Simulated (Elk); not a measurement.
**MgSi: equation of state with PBE**

The system is MgSi.

```
Si Mg
1.0
     2.90839    0.00000    0.00000
     0.00000    2.90839    0.00000
     0.00000    0.00000    4.10343
Si Mg
1 1
Direct
  0.50000 0.50000 0.50000
  0.00000 0.00000 0.00000
```

The cell comes from a database or a generator and needn't be the stable form of this composition.

- Program: Elk 11.2.3 (patched build)
- Task: equation of state
- Functional: PBE
- Potentials or basis: APW+lo converged
- rgkmax: 10
- k mesh: 9 × 9 × 7
- Occupations: fermi-dirac, width 0.05 eV
- Spin: no spin polarisation
- Local orbitals added to the species files: ["Si d", "Mg d"]
- Muffin-tin radii: Mg 2.2, Si 2.2 bohr
- gmaxvr: 20
- lmaxapw: 10
- lmaxo: 10
- nrmtscf: 1.5
- nxlo: 2
- lorbcnd: yes
- nempty: 8
- epspot: 1e-06
- epsengy: 1e-05
- maxscl: 120
- tforce: yes

```json
{"Equilibrium volume": "17.37 Å³/atom", "Bulk modulus at fixed shape and positions": "62 GPa", "Pressure derivative of the bulk modulus": "4.2"}
```

Energy against volume, from the lowest point:
| volume (Å³/atom) | energy (meV/atom) |
| --- | --- |
| 16.314 | 13.76 |
| 16.661 | 5.96 |
| 17.008 | 1.48 |
| 17.355 | 0.00 |
| 17.702 | 1.22 |
| 18.049 | 4.88 |
| 18.396 | 10.73 |

All runs of the series together: 11 min on 2 threads of Arm Neoverse V1 (shared host).

Caveat: the cell was scaled at fixed shape and fractional positions, which overstates the stiffness of a crystal with free parameters, most of all of layers and chains.
